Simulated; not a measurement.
# BH₇SiSn: one molecule under many settings

How do the results and run time of BH₇SiSn respond when the settings are drawn wide?

Computed with an electronic-structure code, Gaussian basis. Level: the settings change from run to run.

1 further run of the same task is left out (for a known fault of the program).

## 1. The relaxed structure

The geometry comes from an earlier relaxation with PBE0-D4 in a triple-zeta def2 set; it is a stationary point, not always the lowest conformer. Sn takes a core potential in def2 sets; no spin-orbit term is included.

10 atoms, charge 0, spin multiplicity 1.

Atoms are counted from 1 here; the program's logs count them from 0.

Bond lengths: B1–Sn2 2.234 Å, B1–H4 1.194 Å, B1–H5 1.194 Å, Sn2–Si3 2.574 Å, Sn2–H6 1.711 Å, Sn2–H7 1.711 Å, Si3–H8 1.487 Å, Si3–H9 1.487 Å, Si3–H10 1.487 Å. Angles: Sn2–B1–H4 120.6°, Sn2–B1–H5 120.7°, H4–B1–H5 118.6°, B1–Sn2–Si3 108.3°, B1–Sn2–H6 113.0°, B1–Sn2–H7 113.0°, Si3–Sn2–H6 107.4°, Si3–Sn2–H7 107.5°, H6–Sn2–H7 107.3°, Sn2–Si3–H8 110.2°, Sn2–Si3–H9 110.4°, Sn2–Si3–H10 110.2°, H8–Si3–H9 108.7°, H8–Si3–H10 108.5°, H9–Si3–H10 108.7°.

Coordinates:

```xyz
10
BH7SiSn
B    -1.7171    0.6570   -1.1537
Sn    0.3005    0.9423   -0.2375
Si    0.9486   -1.2297    0.9817
H    -2.7075    0.8952   -0.5307
H    -1.8283    0.2067   -2.2540
H     0.3390    2.2077    0.9136
H     1.5203    1.2681   -1.3923
H     0.9769   -2.3681    0.0248
H     2.2927   -1.0951    1.6031
H    -0.0422   -1.5353    2.0480
```

## 2. B3LYP/def2-TZVPD

Options: D3(BJ) dispersion.

The input, in.yaml:

```yaml
crystal:
  periodic: [false, false, false]
  atoms:
    - {symbol: B, position_ang: [-1.717096, 0.656977, -1.153745]}
    - {symbol: Sn, position_ang: [0.300545, 0.942321, -0.237474]}
    - {symbol: Si, position_ang: [0.948650, -1.229684, 0.981652]}
    - {symbol: H, position_ang: [-2.707462, 0.895202, -0.530724]}
    - {symbol: H, position_ang: [-1.828290, 0.206660, -2.253998]}
    - {symbol: H, position_ang: [0.339022, 2.207710, 0.913612]}
    - {symbol: H, position_ang: [1.520333, 1.268073, -1.392271]}
    - {symbol: H, position_ang: [0.976872, -2.368106, 0.024829]}
    - {symbol: H, position_ang: [2.292711, -1.095091, 1.603087]}
    - {symbol: H, position_ang: [-0.042184, -1.535262, 2.048033]}
basis:
  gaussian: {orbitals: def2-TZVPD}
hamiltonian: {xc: {name: B3LYP}, dispersion: d3bj}
output: {forces: true}
```

The run is started by

```bash
dft run in.yaml --threads 2 --pin off --events-out ev --progress --plain --max-ram 4352MiB
```

What it wrote, shortened:

```text
Functional definition: B3LYP
  name "B3LYP"
  cite "Stephens, Devlin, Chabalowski & Frisch, J. Phys. Chem. 98, 11623 (1994) doi:10.1021/j100096a001"
  cite "Becke, Phys. Rev. A 38, 3098 (1988) doi:10.1103/PhysRevA.38.3098"
  cite "Lee, Yang & Parr, Phys. Rev. B 37, 785 (1988) doi:10.1103/PhysRevB.37.785"
  cite "Vosko, Wilk & Nusair, Can. J. Phys. 58, 1200 (1980) doi:10.1139/p80-159"
[...]
1275 factors; their error is unknown
[...]
mean field -14501.39083325 eV, -532.9162837264 hartree, gradient 3.5e-5 eV, S^2 0.000000; 0 other end points of the search recorded, 0 dependent functions left out
[...]
reference -14501.39118413 eV, -532.9162966210 hartree; 24, 24 occupied and 175, 175 virtual orbitals, 1275 factors
Total energy: -14501.76082388 eV, -532.9298806310 hartree
Atom 0 at    -1.717096     0.656977    -1.153745 Å, force    -0.208133    -0.013491    -0.100875 eV/Å
Atom 1 at     0.300545     0.942321    -0.237474 Å, force    -0.000866     0.034264    -0.014275 eV/Å
Atom 2 at     0.948650    -1.229684     0.981652 Å, force     0.062828    -0.166147     0.100224 eV/Å
Atom 3 at    -2.707462     0.895202    -0.530724 Å, force     0.094109    -0.025696    -0.055874 eV/Å
Atom 4 at    -1.828290     0.206660    -2.253998 Å, force     0.012137     0.037966     0.105225 eV/Å
Atom 5 at     0.339022     2.207710     0.913612 Å, force     0.005016     0.055619     0.047428 eV/Å
Atom 6 at     1.520333     1.268073    -1.392271 Å, force     0.053437     0.016938    -0.047287 eV/Å
Atom 7 at     0.976872    -2.368106     0.024829 Å, force    -0.000626     0.060032     0.053668 eV/Å
Atom 8 at     2.292711    -1.095091     1.603087 Å, force    -0.072963    -0.013536    -0.031074 eV/Å
Atom 9 at    -0.042184    -1.535262     2.048033 Å, force     0.055060     0.014052    -0.057161 eV/Å
Dipole moment:    -0.103645    -0.028244    -0.041620 e Å
```

Run time: 6.5 s. Hardware: 2 threads of Arm Neoverse V2, shared host; peak memory 0.48 GiB.

Largest force 0.232 eV/Å, dipole 0.55 D.

## 3. rPW86-PBE/def2-SVPD

This run has D3(BJ) with three-body dispersion.

in.yaml, as its differences from that of step 2:

```diff
@@ -14,4 +14,3 @@
 basis:
-  gaussian: {orbitals: def2-TZVPD}
-hamiltonian: {xc: {name: B3LYP}, dispersion: d3bj}
-output: {forces: true}
+  gaussian: {orbitals: def2-SVPD}
+hamiltonian: {xc: {name: rPW86-PBE}, dispersion: d3bjatm}
```

Same command.

What it wrote:

```text
Functional definition: rPW86-PBE
  name "rPW86-PBE"
  cite "Murray, Lee & Langreth, J. Chem. Theory Comput. 5, 2754 (2009) doi:10.1021/ct900365q"
  cite "Perdew, Burke & Ernzerhof, Phys. Rev. Lett. 77, 3865 (1996) doi:10.1103/PhysRevLett.77.3865"
  parent pbe
  exchange = rpw86_x
  correlation = pbe_c
1188 factors; their error is unknown
mean field evaluation 1: about -14508.4716 eV, gradient 2.5e1 eV
mean field evaluation 2: about -14508.5770 eV, gradient 2.4e1 eV
mean field evaluation 4: about -14510.9227 eV, gradient 1.8e0 eV
mean field evaluation 8: about -14510.9377 eV, gradient 3.1e-2 eV
mean field evaluation 16: about -14510.9194 eV, gradient 3.6e-5 eV
mean field -14510.91938723 eV, -533.2664516264 hartree, gradient 3.6e-5 eV, S^2 0.000000; 0 other end points of the search recorded, 0 dependent functions left out
reference -14510.91952939 eV, -533.2664568507 hartree; 24, 24 occupied and 108, 108 virtual orbitals, 1188 factors
Total energy: -14511.11860002 eV, -533.2737725611 hartree
```

Run time: 4.9 s. Hardware: 2 threads of Arm Neoverse V2, shared host.

## 4. B3LYP5/def2-SVP

Set apart from the defaults: charge +1, multiplicity 2, relativity set to none.

in.yaml, as its differences from that of step 3:

```diff
@@ -14,3 +14,5 @@
 basis:
-  gaussian: {orbitals: def2-SVPD}
-hamiltonian: {xc: {name: rPW86-PBE}, dispersion: d3bjatm}
+  gaussian: {orbitals: def2-SVP}
+total_charge: 1
+magnetization: {spin_polarized: true, initial_magnetization: 1}
+hamiltonian: {xc: {name: B3LYP5}, pseudopotentials: {relativity: none}}
```

Same command.

What it wrote, shortened:

```text
Functional definition: B3LYP5
  name "B3LYP5"
  cite "Stephens, Devlin, Chabalowski & Frisch, J. Phys. Chem. 98, 11623 (1994) doi:10.1021/j100096a001"
  cite "Becke, Phys. Rev. A 38, 3098 (1988) doi:10.1103/PhysRevA.38.3098"
  cite "Lee, Yang & Parr, Phys. Rev. B 37, 785 (1988) doi:10.1103/PhysRevB.37.785"
  cite "Vosko, Wilk & Nusair, Can. J. Phys. 58, 1200 (1980) doi:10.1139/p80-159"
[...]
1015 factors; integrals over basis functions are off by at most 1.2e-3 eV
[...]
mean field -14483.22103429 eV, -532.2485559304 hartree, gradient 4.4e-5 eV, S^2 0.758829; 4 other end points of the search recorded, 0 dependent functions left out
reference -14483.22131513 eV, -532.2485662509 hartree; 24, 23 occupied and 69, 70 virtual orbitals, 1015 factors
Total energy: -14483.22131513 eV, -532.2485662509 hartree
```

Wall time 3.6 s (2 threads of Arm Neoverse V2, shared host).

⟨S²⟩ 0.759.

## 5. RPBE/ANO-RCC-VTZP

in.yaml, as its differences from that of step 4:

```diff
@@ -14,5 +14,4 @@
 basis:
-  gaussian: {orbitals: def2-SVP}
-total_charge: 1
-magnetization: {spin_polarized: true, initial_magnetization: 1}
-hamiltonian: {xc: {name: B3LYP5}, pseudopotentials: {relativity: none}}
+  gaussian: {orbitals: ANO-RCC-VTZP}
+hamiltonian: {xc: {name: RPBE}}
+output: {forces: true}
```

Same command.

What it wrote, shortened:

```text
Functional definition: RPBE
  name "RPBE"
  cite "Hammer, Hansen & Nørskov, Phys. Rev. B 59, 7413 (1999) doi:10.1103/PhysRevB.59.7413"
  cite "Perdew, Burke & Ernzerhof, Phys. Rev. Lett. 77, 3865 (1996) doi:10.1103/PhysRevLett.77.3865"
[...]
1672 factors; their error is unknown
[...]
mean field -176753.11519464 eV, -6495.5571758384 hartree, gradient 3.3e-5 eV, S^2 0.000000; 0 other end points of the search recorded, 0 dependent functions left out
[...]
reference -176753.11527558 eV, -6495.5571788131 hartree; 38, 38 occupied and 192, 192 virtual orbitals, 1672 factors
Total energy: -176753.11527558 eV, -6495.5571788131 hartree
Relativity: scalar
Atom 0 at    -1.717096     0.656977    -1.153745 Å, force    -0.100078     0.001500    -0.051523 eV/Å
Atom 1 at     0.300545     0.942321    -0.237474 Å, force    -0.079437     0.087202    -0.076672 eV/Å
Atom 2 at     0.948650    -1.229684     0.981652 Å, force     0.034799    -0.091562     0.055357 eV/Å
Atom 3 at    -2.707462     0.895202    -0.530724 Å, force    -0.134510     0.032775     0.089060 eV/Å
Atom 4 at    -1.828290     0.206660    -2.253998 Å, force    -0.011611    -0.064046    -0.151138 eV/Å
Atom 5 at     0.339022     2.207710     0.913612 Å, force     0.019082     0.187248     0.190065 eV/Å
Atom 6 at     1.520333     1.268073    -1.392271 Å, force     0.203063     0.040862    -0.169319 eV/Å
Atom 7 at     0.976872    -2.368106     0.024829 Å, force     0.009254    -0.155595    -0.119333 eV/Å
Atom 8 at     2.292711    -1.095091     1.603087 Å, force     0.183433     0.008838     0.088815 eV/Å
Atom 9 at    -0.042184    -1.535262     2.048033 Å, force    -0.123995    -0.047222     0.144688 eV/Å
Dipole moment:    -0.077806    -0.031439    -0.027010 e Å
```

It took 11 s on 2 threads of Arm Neoverse V2, shared host; peak memory 0.47 GiB.

Largest force 0.268 eV/Å, dipole 0.42 D.

## 6. wB97/def2-SVPD

Options: multiplicity 3, atoms shaken by 0.03 Å, relativity set to scalar, high accuracy.

The input, in.yaml:

```yaml
crystal:
  periodic: [false, false, false]
  atoms:
    - {symbol: B, position_ang: [-1.668827, 0.648465, -1.163628]}
    - {symbol: Sn, position_ang: [0.315415, 0.900477, -0.216677]}
    - {symbol: Si, position_ang: [0.936790, -1.276358, 0.952230]}
    - {symbol: H, position_ang: [-2.694798, 0.944185, -0.562907]}
    - {symbol: H, position_ang: [-1.823642, 0.197521, -2.259410]}
    - {symbol: H, position_ang: [0.344104, 2.215511, 0.925564]}
    - {symbol: H, position_ang: [1.475593, 1.250801, -1.345042]}
    - {symbol: H, position_ang: [0.982702, -2.358903, 0.040728]}
    - {symbol: H, position_ang: [2.292197, -1.064150, 1.560094]}
    - {symbol: H, position_ang: [-0.074978, -1.495253, 2.121728]}
basis:
  gaussian: {orbitals: def2-SVPD}
magnetization: {spin_polarized: true, initial_magnetization: 2}
hamiltonian: {xc: {name: wB97}, pseudopotentials: {relativity: scalar}}
accuracy: high
output: {forces: true}
```

Launched as before.

What it wrote, shortened:

```text
Functional definition: wB97
  name "wB97"
  cite "Chai & Head-Gordon, J. Chem. Phys. 128, 084106 (2008) doi:10.1063/1.2834918"
  cite "Becke, J. Chem. Phys. 107, 8554 (1997) doi:10.1063/1.475007"
[...]
  # The coefficients of nought are those of the uniform gas.
[...]
      + integral(e_c_pw_opposite_spin*poly(b97_u_opposite, 1, cos1, cos2, cos3, cos4))
2835 factors; integrals over basis functions are off by at most 3.6e-9 eV
925 factors; integrals over basis functions are off by at most 2.1e-9 eV
[...]
mean field -14506.87247288 eV, -533.1177302670 hartree, gradient 6.1e-8 eV, S^2 2.011984; 0 other end points of the search recorded, 0 dependent functions left out
[...]
reference -14506.87247152 eV, -533.1177302168 hartree; 25, 23 occupied and 107, 109 virtual orbitals, 2835 factors
Total energy: -14506.87247152 eV, -533.1177302168 hartree
Relativity: scalar
Atom 0 at    -1.668827     0.648465    -1.163628 Å, force    -2.862501    -0.252425    -0.721802 eV/Å
Atom 1 at     0.315415     0.900477    -0.216677 Å, force     0.646781     0.589604     1.264777 eV/Å
Atom 2 at     0.936790    -1.276358     0.952230 Å, force    -0.753719     0.734468     2.166041 eV/Å
Atom 3 at    -2.694798     0.944185    -0.562907 Å, force     0.942975     0.314635     0.797506 eV/Å
Atom 4 at    -1.823642     0.197521    -2.259410 Å, force     1.169731    -0.202949    -0.433966 eV/Å
Atom 5 at     0.344104     2.215511     0.925564 Å, force    -0.226418    -0.300946    -0.294406 eV/Å
Atom 6 at     1.475593     1.250801    -1.345042 Å, force     0.453964     0.221002    -0.794545 eV/Å
Atom 7 at     0.982702    -2.358903     0.040728 Å, force    -0.037893    -1.191139    -0.965020 eV/Å
Atom 8 at     2.292197    -1.064150     1.560094 Å, force    -0.050825     0.035002    -0.087739 eV/Å
Atom 9 at    -0.074978    -1.495253     2.121728 Å, force     0.717905     0.052748    -0.930847 eV/Å
Dipole moment:     0.511057    -0.150660     0.262520 e Å
```

Run time: 60 s. Hardware: 2 threads of Arm Neoverse V2, shared host; peak memory 1.3 GiB.

Largest force 2.963 eV/Å, dipole 2.85 D, ⟨S²⟩ 2.012.

## 7. B2GP-PLYP/def2-TZVPD

The input, in.yaml:

```yaml
crystal:
  periodic: [false, false, false]
  atoms:
    - {symbol: B, position_ang: [-1.717096, 0.656977, -1.153745]}
    - {symbol: Sn, position_ang: [0.300545, 0.942321, -0.237474]}
    - {symbol: Si, position_ang: [0.948650, -1.229684, 0.981652]}
    - {symbol: H, position_ang: [-2.707462, 0.895202, -0.530724]}
    - {symbol: H, position_ang: [-1.828290, 0.206660, -2.253998]}
    - {symbol: H, position_ang: [0.339022, 2.207710, 0.913612]}
    - {symbol: H, position_ang: [1.520333, 1.268073, -1.392271]}
    - {symbol: H, position_ang: [0.976872, -2.368106, 0.024829]}
    - {symbol: H, position_ang: [2.292711, -1.095091, 1.603087]}
    - {symbol: H, position_ang: [-0.042184, -1.535262, 2.048033]}
basis:
  gaussian: {orbitals: def2-TZVPD}
hamiltonian: {xc: {name: B2GP-PLYP}}
output: {forces: true}
```

Same command.

What it wrote, shortened:

```text
Functional definition: B2GP-PLYP
  name "B2GP-PLYP"
  cite "Karton, Tarnopolsky, Lamère, Schatz & Martin, J. Phys. Chem. A 112, 12868 (2008) doi:10.1021/jp801805p"
  cite "Becke, Phys. Rev. A 38, 3098 (1988) doi:10.1103/PhysRevA.38.3098"
  cite "Lee, Yang & Parr, Phys. Rev. B 37, 785 (1988) doi:10.1103/PhysRevB.37.785"
[...]
1537 factors; integrals over basis functions are off by at most 9.9e-4 eV
[...]
mean field -14479.19818924 eV, -532.1007191017 hartree, gradient 1.1e-6 eV, S^2 0.000000; 0 other end points of the search recorded, 0 dependent functions left out
10 core orbitals not correlated: weight in the atoms' cores, before any rotation towards them, 1.000 or more for the frozen orbitals, at most 0.000 for the correlated occupied ones
reference -14479.19835172 eV, -532.1007250725 hartree; 14, 14 occupied and 175, 175 virtual orbitals, 1537 factors
[...]
Atom 0 at    -1.717096     0.656977    -1.153745 Å, force    -0.148263    -0.001144    -0.075427 eV/Å
Atom 1 at     0.300545     0.942321    -0.237474 Å, force     0.094275     0.062273     0.023382 eV/Å
Atom 2 at     0.948650    -1.229684     0.981652 Å, force     0.059256    -0.131577     0.084251 eV/Å
Atom 3 at    -2.707462     0.895202    -0.530724 Å, force     0.123993    -0.032569    -0.083229 eV/Å
Atom 4 at    -1.828290     0.206660    -2.253998 Å, force     0.009421     0.056635     0.141761 eV/Å
Atom 5 at     0.339022     2.207710     0.913612 Å, force    -0.007240    -0.076331    -0.083843 eV/Å
Atom 6 at     1.520333     1.268073    -1.392271 Å, force    -0.087068    -0.013132     0.071708 eV/Å
Atom 7 at     0.976872    -2.368106     0.024829 Å, force    -0.002646     0.121918     0.102585 eV/Å
Atom 8 at     2.292711    -1.095091     1.603087 Å, force    -0.148166    -0.018386    -0.066929 eV/Å
Atom 9 at    -0.042184    -1.535262     2.048033 Å, force     0.106437     0.032314    -0.114259 eV/Å
Dipole moment:    -0.115564    -0.027026    -0.048247 e Å
```

Wall time 18 s (2 threads of Arm Neoverse V2, shared host); peak memory 0.69 GiB.

Largest force 0.167 eV/Å, dipole 0.62 D.

## 8. BHLYP/x2c-TZVPPall

Options: atoms shaken by 0.08 Å, a point charge of -1.00 e beside it, D3(BJ) with three-body dispersion.

The input, in.yaml:

```yaml
crystal:
  periodic: [false, false, false]
  atoms:
    - {symbol: B, position_ang: [-1.779053, 0.758917, -1.066139]}
    - {symbol: Sn, position_ang: [0.261897, 0.995567, -0.307011]}
    - {symbol: Si, position_ang: [0.879269, -1.254436, 1.123725]}
    - {symbol: H, position_ang: [-2.706554, 0.874435, -0.483092]}
    - {symbol: H, position_ang: [-1.857770, 0.315092, -2.247345]}
    - {symbol: H, position_ang: [0.237475, 2.195368, 0.951033]}
    - {symbol: H, position_ang: [1.403770, 1.238319, -1.273142]}
    - {symbol: H, position_ang: [1.058503, -2.347798, 0.036588]}
    - {symbol: H, position_ang: [2.284818, -1.043699, 1.605987]}
    - {symbol: H, position_ang: [-0.014254, -1.546648, 1.956334]}
basis:
  gaussian: {orbitals: x2c-TZVPPall, point_charges: [{charge: -1.00, position_ang: [5.928, -0.507, 0.692]}]}
hamiltonian: {xc: {name: BHLYP}, dispersion: d3bjatm}
output: {forces: true}
```

Same command.

What it wrote, shortened:

```text
Functional definition: BHLYP
  name "BHLYP"
  cite "Becke, J. Chem. Phys. 98, 1372 (1993) doi:10.1063/1.464304"
  cite "Becke, Phys. Rev. A 38, 3098 (1988) doi:10.1103/PhysRevA.38.3098"
  cite "Lee, Yang & Parr, Phys. Rev. B 37, 785 (1988) doi:10.1103/PhysRevB.37.785"
[...]
1672 factors; their error is unknown
[...]
mean field -176756.99155386 eV, -6495.6996294123 hartree, gradient 4.8e-5 eV, S^2 0.000000; 0 other end points of the search recorded, 0 dependent functions left out
[...]
reference -176756.99176830 eV, -6495.6996372929 hartree; 38, 38 occupied and 193, 193 virtual orbitals, 1672 factors
Total energy: -176757.31647728 eV, -6495.7115701278 hartree
Relativity: scalar
Atom 0 at    -1.779053     0.758917    -1.066139 Å, force     1.837839    -1.105933    -3.150556 eV/Å
Atom 1 at     0.261897     0.995567    -0.307011 Å, force    -2.310947    -1.063596     3.890399 eV/Å
Atom 2 at     0.879269    -1.254436     1.123725 Å, force     5.614397     1.611366    -6.307269 eV/Å
Atom 3 at    -2.706554     0.874435    -0.483092 Å, force    -2.046147     0.335842     1.312649 eV/Å
Atom 4 at    -1.857770     0.315092    -2.247345 Å, force    -0.154648     0.567082     1.413019 eV/Å
Atom 5 at     0.237475     2.195368     0.951033 Å, force     0.081220    -0.093775    -0.299906 eV/Å
Atom 6 at     1.403770     1.238319    -1.273142 Å, force     2.790275     0.673603    -2.507052 eV/Å
Atom 7 at     1.058503    -2.347798     0.036588 Å, force    -0.451230     0.664222     0.931040 eV/Å
Atom 8 at     2.284818    -1.043699     1.605987 Å, force    -0.718957     0.000009     0.207544 eV/Å
Atom 9 at    -0.014254    -1.546648     1.956334 Å, force    -4.578769    -1.585095     4.502986 eV/Å
Dipole moment:     0.272114    -0.100517     0.083571 e Å
```

It took 8 s on 2 threads of Arm Neoverse V2, shared host; peak memory 0.74 GiB.

Largest force 8.596 eV/Å, dipole 1.45 D.

## 9. The runs in one table

```csv
level,charge,multiplicity,geometry,functions,energy (eV),time
B3LYP/def2-TZVPD,0,1,relaxed,199,-14501.761,6.5 s
rPW86-PBE/def2-SVPD,0,1,relaxed,132,-14511.119,4.9 s
B3LYP5/def2-SVP,1,2,relaxed,93,-14483.221,3.6 s
RPBE/ANO-RCC-VTZP,0,1,relaxed,230,-176753.115,11 s
wB97/def2-SVPD,0,3,shaken,132,-14506.872,60 s
B2GP-PLYP/def2-TZVPD,0,1,relaxed,199,-14485.405,18 s
BHLYP/x2c-TZVPPall,0,1,"shaken, point charge",231,-176757.316,8 s
```

## 10. Results

```
                                         quantity                   value
                                             runs                       7
                                         quickest  B3LYP5/def2-SVP, 3.6 s
                                          slowest    wB97/def2-SVPD, 60 s
spread of total energies, same state and geometry             162267.7 eV
                  dipole, same state and geometry          0.42 to 0.62 D
```

Run time spans a factor of 17, from B3LYP5/def2-SVP to wB97/def2-SVPD. The jobs differ in tasks and options as well as level. The totals spread over 162268 eV; they can't be compared across methods or bases. Some of these runs are scalar-relativistic and others not, which shifts the totals of all-electron atoms past neon by eV; core potentials, where a basis has them, take the core out of the total altogether. At the PBE0-D4/def2-TZVP geometry and in the same state, runs without warnings or point charges leave forces up to 0.27 eV/Å (RPBE/ANO-RCC-VTZP). At that geometry and state the dipole changes by 45 % between the lowest and highest value.
